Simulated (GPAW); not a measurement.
# BaPm: single point with PBE

The system is BaPm.

```
CELL_PARAMETERS angstrom
3.96751 0.00000 0.00000
-1.98376 3.43597 0.00000
0.00000 0.00000 6.52262
ATOMIC_POSITIONS crystal
Pm 0.66667 0.33333 0.00000
Ba 0.00000 0.00000 0.50000
```

The cell comes from a database or a generator and needn't be the stable form of this composition.

| Item | Value |
| --- | --- |
| Program | GPAW 26.7.0 |
| Task | single point |
| Functional | PBE |
| Potentials or basis | GPAW PAW data sets (gpaw-data 1.2.1) |
| Cutoff | 800 eV |
| Basis | pw |
| k mesh | 8 × 8 × 4 |
| Occupations | gaussian, width 0.02 eV |
| Spin | collinear spin, ferromagnetic start |
| Starting moments | [4.0, 0.0] μB |
| Maxiter | 150 |

The pressure is 1.2 GPa and the band gap on the k mesh is none (metal or under the smearing width). The net moment is 5.21 μB per cell. The site moments are Pm +4.55; Ba -0.00 μB.

Stress tensor (GPa, compression positive):
```
0.85 0.00 0.00
0.00 0.85 0.00
0.00 0.00 1.79
```

Levels at points of the mesh, in eV from the Fermi level:
Spin up:
```csv
k point,band 11,band 12,band 13,band 14,band 15,band 16,band 17,band 18,band 19,band 20
"(0.00, 0.00, 0.00)",-0.19,-0.10,-0.05,-0.05,0.01,0.01,0.10,1.67,1.73,1.73
"(0.00, 0.00, 0.50)",-0.20,-0.18,-0.04,-0.04,0.01,0.01,0.10,1.02,1.20,1.62
"(0.50, 0.50, 0.00)",-0.61,-0.08,-0.08,-0.07,-0.01,0.02,0.03,0.04,0.78,1.60
"(0.50, 0.50, 0.50)",-0.21,-0.08,-0.07,-0.06,-0.01,0.01,0.03,0.12,0.51,1.59
```
Spin down:
| k point | band 7 | band 8 | band 9 | band 10 | band 11 | band 12 | band 13 | band 14 |
| --- | --- | --- | --- | --- | --- | --- | --- | --- |
| (0.00, 0.00, 0.00) | -13.01 | -13.01 | -2.99 | -0.93 | 1.96 | 2.21 | 2.24 | 2.24 |
| (0.00, 0.00, 0.50) | -13.01 | -13.01 | -1.79 | -1.65 | 1.28 | 1.56 | 2.16 | 2.16 |
| (0.50, 0.50, 0.00) | -13.36 | -13.25 | -0.74 | -0.32 | -0.28 | 1.28 | 1.99 | 2.17 |
| (0.50, 0.50, 0.50) | -13.35 | -13.25 | -0.99 | -0.78 | 0.62 | 0.81 | 2.25 | 2.42 |

Run time: 12 min on 1 thread of Arm Neoverse N1 (shared host), peak memory 0.38 GiB.

Caveat: one-centre terms of the f shell are cut off; the magnetic or orbital state may not be the lowest; spin-orbit coupling is left out, which moves the levels of the heavy elements; without U or exact exchange the f levels are misplaced, which can close gaps and shift moments and volumes. The state reached can hang on the start; a lower one may exist.
